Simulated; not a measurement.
# Hf2Sc3N: what a guessed cell relaxes into, part 2 of 4

The task: take a trial cell of Hf2Sc3N to zero force and stress.

DFT PBE, scalar-relativistic, plane waves, PAW.

### Step 4. Another rough relaxation

The end of the coarse run is made exact in the group found at a tolerance of 0.06 Å and reduced to its primitive cell.

Input file input.yaml:

```yaml
crystal:
  lattice:
    - [5.5765604494, 0.0, 0.0]
    - [-2.7882802247, 4.8294430149, 0.0]
    - [0.0, 0.0, 5.3077903453]
  atoms:
    - { symbol: Hf, position: [0.6666666667, 0.3333333333, 0.0] }
    - { symbol: Hf, position: [0.3333333333, 0.6666666667, 0.0] }
    - { symbol: Sc, position: [0.5, 0.0, 0.5] }
    - { symbol: Sc, position: [0.0, 0.5, 0.5] }
    - { symbol: Sc, position: [0.5, 0.5, 0.5] }
    - { symbol: "N", position: [0.0, 0.0, 0.0] }
basis:
  ecutwfc: 420
kpoints:
  mp_grid: { grid: [6, 6, 4] }
hamiltonian:
  xc: pbe
scf:
  occupations: { method: gaussian, width: 0.1 }
  lower_state_search: "off"
output:
  forces: true
  stress: true
  eigenvalues: true
relax:
  adjacent_minimum: "off"
  f_tol: 0.04
  max_steps: 70
  cell: { stress_tol: 0.4 }
```

The run is started by

```console
$ dft run input.yaml --threads 1 --pin off --max-ram 2560MiB --backend cpu --events-out ev --progress --plain --runs-dir out
```

Output:

```text
Warning: RAYON_NUM_THREADS=1 ignored (pool sized by the plan → 1); use --threads N
Engine: dft, aarch64-unknown-linux-gnu
Pseudopotentials: kind: paw
Pseudopotential: Hf, paw, valence charge 26, recommended cutoff 420 eV (normal), Hf.paw
Pseudopotential: Sc, paw, valence charge 11, recommended cutoff 420 eV (normal), Sc.paw
Pseudopotential: N, paw, valence charge 5, recommended cutoff 420 eV (normal), N.paw
Functional definition: PBE
  parameter kappa = 0.804
  parameter beta = 0.06672455060314922
  exchange = pbe_x(kappa = kappa, mu = beta*pi^2/3)
  correlation = pbe_c(beta = beta)
Crystal: 6 atoms, lattice volume = 142.948 Å³
Basis set: ecut = 420 eV, 2789 PW (Γ), exchange–correlation on 80×80×72 points (8 copies of the dense FFT grid, shifted against one another)
Bands: 54, of which v1, the nominal top of the filled ones, is band 45 counted from 1 (44 counted from 0)
Symmetry: 24 space group operations
Space group: P6/mmm (ITA 191), of the structure as read, at distance tolerance 5.2e-5 Å
k-points: 21 of 144
Non-local potential: Hf, projectors of the file, l = 0: 3, l = 1: 2, l = 2: 2, l = 3: 3
Non-local potential: Sc, projectors of the file, l = 0: 3, l = 1: 2, l = 2: 3, l = 3: 1
Non-local potential: N, projectors of the file, l = 0: 2, l = 1: 2, l = 2: 1
PAW form: soft (Blöchl's): semilocal exchange-correlation on the pseudo side does not see the compensation charge
PAW one-centre angular grid: Hf, 590 points (default); XC on 64 Gauss nodes
PAW one-centre angular grid: Sc, 590 points (default); XC on 64 Gauss nodes
PAW one-centre angular grid: N, 110 points (default); XC on 64 Gauss nodes
Initial density: superposition of atomic densities (neutral atoms: chi_scale 0, normalization atom), corrected by the library's trained network
Initial wavefunctions: pseudopotential atomic-orbital guess
Functional: x = pbe(κ = 0.804, μ = 0.2195149727645171), c = pbe(β = 0.06672455060314922)
SCF iter   1: F=—  HF=-38225.257793 eV  |F-HF|=—  |Δ(HF+E_count)|=         —  Δρ=1.37e-2  dr2=6.37e-1  ethr=1.77e-3  ⟨swp⟩=5.8  Hψ=3751  notcnv=0
preconditioner: auto → LDOS  [metal: Δε(μ)=0.038 eV  Ē_g=8.650 eV  σ=0.100 eV  W_gap=0.21  n_scr=28 (ndim 8)  ℏωp=22.0 eV  f_vac=0.016  D(μ)=8.47/eV (n_scr^D=82)  β→1.0]
SCF iter   2: F=—  HF=-38225.207196 eV  |F-HF|=—  |Δ(HF+E_count)|=   5.06e-2  Δρ=3.38e-3  dr2=1.32e-2  ethr=7.08e-4  ⟨swp⟩=2.0  Hψ=1436  notcnv=0  defer=25
preconditioner: auto → Kerker (q_TF=auto, 2.526 Å⁻¹)  [metal: Δε(μ)=0.006 eV  Ē_g=8.738 eV  σ=0.100 eV  W_gap=0.03  n_scr=28 (ndim 8)  ℏωp=22.0 eV  f_vac=0.009  D(μ)=10.05/eV (n_scr^D=108)  β→0.5]
SCF iter   3: F=—  HF=-38225.209564 eV  |F-HF|=—  |Δ(HF+E_count)|=   2.37e-3  Δρ=2.91e-3  dr2=2.07e-2  ethr=1.47e-5  ⟨swp⟩=2.0  Hψ=1420  notcnv=0  defer=25
SCF iter   4: F=—  HF=-38225.208601 eV  |F-HF|=—  |Δ(HF+E_count)|=   9.63e-4  Δρ=8.15e-4  dr2=1.24e-3  ethr=1.47e-5  ⟨swp⟩=2.0  Hψ=1206  notcnv=0  defer=25
SCF iter   5: F=—  HF=-38225.208848 eV  |F-HF|=—  |Δ(HF+E_count)|=   2.47e-4  Δρ=2.04e-4  dr2=1.41e-4  ethr=1.38e-6  ⟨swp⟩=2.3  Hψ=1521  notcnv=0  defer=25
SCF iter   6: F=—  HF=-38225.208885 eV  |F-HF|=—  |Δ(HF+E_count)|=   3.71e-5  Δρ=1.55e-4  dr2=5.05e-5  ethr=1.57e-7  ⟨swp⟩=2.0  Hψ=2056  notcnv=0  defer=25
SCF iter   7: F=—  HF=-38225.208854 eV  |F-HF|=—  |Δ(HF+E_count)|=   3.12e-5  Δρ=6.18e-5  dr2=1.04e-5  ethr=5.61e-8  ⟨swp⟩=2.0  Hψ=2081  notcnv=0  defer=19
SCF iter   8: F=—  HF=-38225.208824 eV  |F-HF|=—  |Δ(HF+E_count)|=   2.95e-5  Δρ=1.84e-5  dr2=6.08e-7  ethr=1.16e-8  ⟨swp⟩=2.0  Hψ=1631  notcnv=0  defer=19
SCF iter   9: F=-38225.208824 eV  HF=-38225.208824 eV  |F-HF|=2.98e-10  |Δ(HF+E_count)|=   2.42e-7  Δρ=4.44e-6  dr2=4.20e-8  ethr=1.11e-10  ⟨swp⟩=8.9  Hψ=4499  notcnv=0
SCF 1 converged in 9 iterations: F = -38225.208824 eV  dr2 = 4.20e-8
relax step   1: F+E_penalty+E_count = -38225.20882432 eV  Δ(F+E_penalty+E_count) = +0.000e0 eV  max|allowed force component| = 9.252e-17 eV/Å  Δτ_max = 0.0000 Å  P = -0.177 GPa  Ω = 142.948 Å³  (9 SCF iters, dr2 threshold 1.00e-7 eV, accepted)
Crystal: 6 atoms, lattice volume = 142.227 Å³
Basis set: ecut = 420 eV, 2777 PW (Γ), exchange–correlation on 80×80×72 points (8 copies of the dense FFT grid, shifted against one another)
Initial density: handed on by an earlier stage of this run
Initial wavefunctions: those handed on with the density
iter 1 solved again at ethr=2.70e-5 eV; its pass at ethr=3.10e-3 eV (dr2=2.43e-2 eV) is discarded
SCF iter   1: F=—  HF=-38225.214466 eV  |F-HF|=—  |Δ(HF+E_count)|=         —  Δρ=2.23e-3  dr2=2.42e-2  ethr=2.70e-5  ⟨swp⟩=1.2  Hψ=5033  notcnv=0
preconditioner: auto → Kerker (q_TF=auto, 2.528 Å⁻¹)  [metal: Δε(μ)=0.010 eV  Ē_g=8.713 eV  σ=0.100 eV  W_gap=0.06  n_scr=28 (ndim 8)  ℏωp=22.0 eV  f_vac=0.004  D(μ)=9.32/eV (n_scr^D=82)]
SCF iter   2: F=—  HF=-38225.213044 eV  |F-HF|=—  |Δ(HF+E_count)|=   1.42e-3  Δρ=9.20e-4  dr2=4.32e-3  ethr=2.69e-5  ⟨swp⟩=1.0  Hψ=1134  notcnv=0
SCF iter   3: F=—  HF=-38225.212736 eV  |F-HF|=—  |Δ(HF+E_count)|=   3.08e-4  Δρ=1.69e-4  dr2=6.40e-5  ethr=4.80e-6  ⟨swp⟩=1.3  Hψ=1154  notcnv=0
SCF iter   4: F=—  HF=-38225.212704 eV  |F-HF|=—  |Δ(HF+E_count)|=   3.19e-5  Δρ=1.04e-4  dr2=2.10e-5  ethr=7.12e-8  ⟨swp⟩=2.0  Hψ=2075  notcnv=0
SCF iter   5: F=—  HF=-38225.212696 eV  |F-HF|=—  |Δ(HF+E_count)|=   7.82e-6  Δρ=3.99e-5  dr2=2.76e-6  ethr=2.33e-8  ⟨swp⟩=2.0  Hψ=1973  notcnv=0
SCF iter   6: F=-38225.212696 eV  HF=-38225.212696 eV  |F-HF|=5.00e-8  |Δ(HF+E_count)|=   7.63e-8  Δρ=1.14e-5  dr2=2.84e-7  ethr=5.07e-10  ⟨swp⟩=5.7  Hψ=4738  notcnv=0
SCF 2 converged in 6 iterations: F = -38225.212696 eV  dr2 = 2.84e-7
relax step   2: F+E_penalty+E_count = -38225.21269643 eV  Δ(F+E_penalty+E_count) = -3.872e-3 eV  max|allowed force component| = 2.683e-16 eV/Å  Δτ_max = 0.0000 Å  P = -0.054 GPa  Ω = 142.227 Å³  energy of the carried Pulay correction = +4.328e-4 eV  (6 SCF iters, dr2 threshold 4.56e-7 eV, accepted)
Initial wavefunctions: pseudopotential atomic-orbital guess (no wavefunctions were taken with the density)
iter 1 solved again at ethr=5.74e-7 eV; its pass at ethr=3.10e-3 eV (dr2=5.17e-4 eV) is discarded
SCF iter   1: F=—  HF=-38225.212347 eV  |F-HF|=—  |Δ(HF+E_count)|=         —  Δρ=2.11e-5  dr2=3.36e-7  ethr=5.74e-7  ⟨swp⟩=3.0  Hψ=6384  notcnv=0
eigensolver tolerance schedule: the retry pair's looser diagonalisation over-reported the residual by 1535.62 of it (diagonalisation noise at 0.40 of the residual, at the tolerance the schedule requests for it); recorded, not acted on — ethr = c·dr2/N_el stays at c = 1.0e-1
preconditioner: auto → Kerker (q_TF=auto, 2.528 Å⁻¹)  [metal: Δε(μ)=0.011 eV  Ē_g=8.745 eV  σ=0.100 eV  W_gap=0.06  n_scr=28 (ndim 8)  ℏωp=22.0 eV  f_vac=0.004  D(μ)=9.57/eV (n_scr^D=94)]
SCF iter   2: F=—  HF=-38225.212322 eV  |F-HF|=—  |Δ(HF+E_count)|=   2.55e-5  Δρ=1.28e-5  dr2=1.78e-7  ethr=3.74e-10  ⟨swp⟩=2.2  Hψ=2131  notcnv=0
SCF iter   3: F=—  HF=-38225.212322 eV  |F-HF|=—  |Δ(HF+E_count)|=   1.21e-7  Δρ=4.95e-6  dr2=4.12e-8  ethr=1.98e-10  ⟨swp⟩=2.0  Hψ=1573  notcnv=0
SCF iter   4: F=—  HF=-38225.212322 eV  |F-HF|=—  |Δ(HF+E_count)|=   4.21e-9  Δρ=2.28e-6  dr2=9.59e-9  ethr=4.58e-11  ⟨swp⟩=2.0  Hψ=1598  notcnv=0
iter 5 did not close the SCF: its close was put off for the readings that it lacked (scf_convergence_deferred on its scf_iter line)
SCF iter   5: F=-38225.212322 eV  HF=-38225.212322 eV  |F-HF|=2.18e-10  |Δ(HF+E_count)|=   1.28e-9  Δρ=6.85e-7  dr2=1.29e-9  ethr=1.07e-11  ⟨swp⟩=2.0  Hψ=1631  notcnv=0
SCF iter   6: F=-38225.212322 eV  HF=-38225.212322 eV  |F-HF|=1.46e-11  |Δ(HF+E_count)|=  3.64e-11  Δρ=1.74e-7  dr2=8.97e-11  ethr=1.44e-12  ⟨swp⟩=2.2  Hψ=3598  notcnv=0
SCF 3 converged in 6 iterations: F = -38225.212322 eV  dr2 = 8.97e-11
relax step   3: F+E_penalty+E_count = -38225.21232212 eV  Δ(F+E_penalty+E_count) = +3.743e-4 eV  max|allowed force component| = 3.130e-16 eV/Å  Δτ_max = 0.0000 Å  P = -0.056 GPa  Ω = 142.227 Å³  stress off target by 1.37e-1 GPa  SCF on the basis re-selected at this cell (its energy is not comparable with the rows above)  (6 SCF iters)
basis re-selected at this cell: Δ(F+E_penalty+E_count) = +3.743e-4 eV, ΔP = -0.003 GPa vs the last step (what re-selecting the basis moved, of the pressure what is left beyond the Pulay correction that the steps carried, after the strain that the cell walked since its last selection, with what the two solves' SCF thresholds leave and, on support functions, any second-order correction that the steps lacked; it is no measure of the basis error at this ecutwfc). This SCF's stress stands 1.37e-1 GPa from its target on what of the cell is left free (relax.cell.stress_tol is 4.00e-1 GPa) and its largest allowed force component is 3.13e-16 eV/Å (relax.f_tol is 4.00e-2 eV/Å): within both
SCF converged after 6 iterations
Free energy (F): -38225.212322 eV
Harris-Foulkes:  -38225.212322 eV  (|F-HF|=1.46e-11)
Internal energy: -38225.164464 eV  (E = F + TS)
E sigma→0 (E₀):  -38225.188393 eV
Entropy (-TS):   -0.047858 eV (-7.976 meV/atom)
Fermi energy:    10.907621 eV
--- Per-component energies (eV) ---
  E_band       = -827.512710
  E_kinetic    = 1750.364968
  E_local      = -16699.668473  (includes V_loc(G=0)·N_el)
  E_nonlocal   = -2184.418290
  E_hartree    = 7409.092848
  E_xc         = -967.232741
  E_vxc        = -988.038003  (∫ρ·V_xc dr)
  E_paw        = -16849.328603  (= ΣΔE_a)
  E_vpaw       = 2476.061019  (= ΣTr[D̂ρ^β])
  E_aug_tail   = 0.000104  (compensation charges beyond the density's cutoff)
  E_ewald      = -10683.974277
  E_smearing   = -0.047858  (= −TS)
  E_closure    = 0.000000  (closes the sum)
  Σ components = -38225.212322   (vs F -38225.212322, Δ=0.00e0)
--- Forces (eV/Å), atoms counted from 1 ---
  atom   1  Hf     0.00000000    -0.00000000     0.00000000
  atom   2  Hf     0.00000000     0.00000000     0.00000000
  atom   3  Sc    -0.00000000     0.00000000     0.00000000
  atom   4  Sc    -0.00000000     0.00000000     0.00000000
  atom   5  Sc     0.00000000     0.00000000     0.00000000
  atom   6  N      0.00000000     0.00000000     0.00000000
  max |Σ_I F_I| component: 9.25e-18 eV/Å
--- Stress (GPa, compression-positive) ---
       -0.137077      -0.000000       0.000000
       -0.000000      -0.137077       0.000000
        0.000000       0.000000       0.105447
  P = ⅓ Tr σ = -0.0562 GPa (-0.562 kbar)
--- Band table (eV; the first three rows and the last of 21) ---
  k-point 0: bands = ["-51.2580", "-51.2322", "-38.3568", "-38.1617", "-38.1617", "-20.0066", "-20.0066", "-19.9416", "-19.8488", "-19.7592", "-19.7592", "-17.6479", "-17.3236", "-17.3236", "-16.8803", "-16.7653", "-16.7551", "-16.7551", "-16.4677", "-16.4677", "-1.3207", "-1.2382", "-1.2342", "-1.2342", "-1.2331", "-1.2331", "-1.2303", "-1.2262", "-1.2262", "-1.2205", "-1.2205", "-1.2162", "-1.2034", "-1.2013", "-1.1961", "5.9840", "8.8260", "8.8639", "8.8639", "9.5795", "10.0735", "10.1247", "10.3850", "10.3850", "10.6049", "10.7196", "10.7196", "10.8479", "10.8479", "11.2402", "11.2402", "12.2297", "12.8340", "13.7531"]
  k-point 1: bands = ["-51.2580", "-51.2322", "-38.3570", "-38.1617", "-38.1617", "-20.0102", "-20.0102", "-19.9244", "-19.8598", "-19.7584", "-19.7584", "-17.6317", "-17.3245", "-17.3245", "-16.9067", "-16.7653", "-16.7492", "-16.7492", "-16.4682", "-16.4682", "-1.3158", "-1.2382", "-1.2340", "-1.2340", "-1.2330", "-1.2330", "-1.2309", "-1.2261", "-1.2261", "-1.2211", "-1.2211", "-1.2157", "-1.2034", "-1.2013", "-1.1917", "6.4124", "8.5696", "8.7773", "8.7773", "8.9330", "9.1284", "9.8952", "9.8952", "10.8403", "10.9874", "10.9874", "11.1600", "11.1600", "11.5511", "11.5511", "11.9131", "12.1159", "12.2657", "13.3005"]
  k-point 2: bands = ["-51.2579", "-51.2322", "-38.3573", "-38.1617", "-38.1617", "-20.0138", "-20.0138", "-19.9069", "-19.8707", "-19.7576", "-19.7576", "-17.6157", "-17.3254", "-17.3254", "-16.9333", "-16.7652", "-16.7432", "-16.7432", "-16.4686", "-16.4686", "-1.3112", "-1.2382", "-1.2340", "-1.2340", "-1.2326", "-1.2326", "-1.2314", "-1.2259", "-1.2259", "-1.2216", "-1.2216", "-1.2153", "-1.2034", "-1.2013", "-1.1868", "7.2900", "7.7056", "8.4396", "8.7052", "8.7052", "9.1427", "9.5925", "9.5925", "11.2030", "11.2030", "11.2609", "11.4771", "11.5479", "11.5479", "11.6305", "12.0387", "12.0387", "12.4400", "12.4400"]
  k-point 20: bands = ["-51.2451", "-51.2451", "-38.2606", "-38.2606", "-38.1620", "-20.0411", "-19.8873", "-19.8873", "-19.8867", "-19.8867", "-19.7298", "-17.2158", "-17.2131", "-17.2131", "-16.8971", "-16.8971", "-16.8384", "-16.8384", "-16.7436", "-16.5921", "-1.2609", "-1.2394", "-1.2338", "-1.2338", "-1.2338", "-1.2338", "-1.2217", "-1.2217", "-1.2203", "-1.2197", "-1.2192", "-1.2192", "-1.2154", "-1.2154", "-1.1802", "7.8309", "7.8309", "8.4742", "9.1511", "9.1511", "9.6476", "9.6476", "10.5376", "10.6631", "11.0766", "11.0766", "11.0806", "11.0806", "11.1926", "11.4468", "11.9393", "11.9393", "12.5076", "12.8438"]
--- Relaxed structure (2 steps of the walk, 2 accepted, 1 SCFs on fresh bases) ---
  F+E_penalty+E_count = -38225.21232212 eV   max|allowed force component| = 3.130e-16 eV/Å   (the final SCF, on the basis selected at the relaxed cell)
  cell:  # Å, volume = 142.2266 Å³
    - [5.54879066115855, -2.738755291861344e-34, 0.0]
    - [-2.774395330579275, 4.805393672845155, -5.929579143752472e-35]
    - [0.0, -6.516892907470872e-35, 5.334005248557396]
  atoms:
    - { symbol: Hf, position: [0.6666666666666667, 0.33333333333333337, 0.0] }
    - { symbol: Hf, position: [0.33333333333333337, 0.6666666666666669, 0.0] }
    - { symbol: Sc, position: [0.5, -8.418884107887712e-35, 0.5] }
    - { symbol: Sc, position: [3.390405319077834e-36, 0.5, 0.5] }
    - { symbol: Sc, position: [0.5, 0.5, 0.5] }
    - { symbol: N, position: [-4.345748721706678e-37, 2.215495817865188e-35, 3.217223493417518e-86] }
```

It took 63 s on 1 thread of Arm Neoverse N1, shared host; peak memory 0.48 GiB.

Step by step:

| step | E - E(step 1) (eV/cell) | largest force component (eV/Å) | pressure (GPa) | volume (Å³) |
| --- | --- | --- | --- | --- |
| 1 | 0.0000 | 0.0000 | -0.18 | 142.95 |
| 2 | -0.0039 | 0.0000 | -0.05 | 142.23 |
| 3 | -0.0035 | 0.0000 | -0.06 | 142.23 |

Step 1 is the start. Step 3 repeats the geometry before it on a plane-wave basis chosen anew for that cell, so its energy need not be comparable with the rows above.

|  | before | after | change |
| --- | --- | --- | --- |
| a (Å) | 5.577 | 5.549 | -0.5 % |
| b (Å) | 5.577 | 5.549 | -0.5 % |
| c (Å) | 5.308 | 5.334 | +0.5 % |
| volume (Å³/atom) | 23.82 | 23.70 | -0.5 % |
| shortest distance (Å) | 2.788 | 2.774 | -0.5 % |
| space group (0.01 Å) | P6/mmm | P6/mmm | same |

The run keeps the 24 symmetry operations of the start, so it could not have lowered the symmetry.

(Continued in part 3 of 4.)
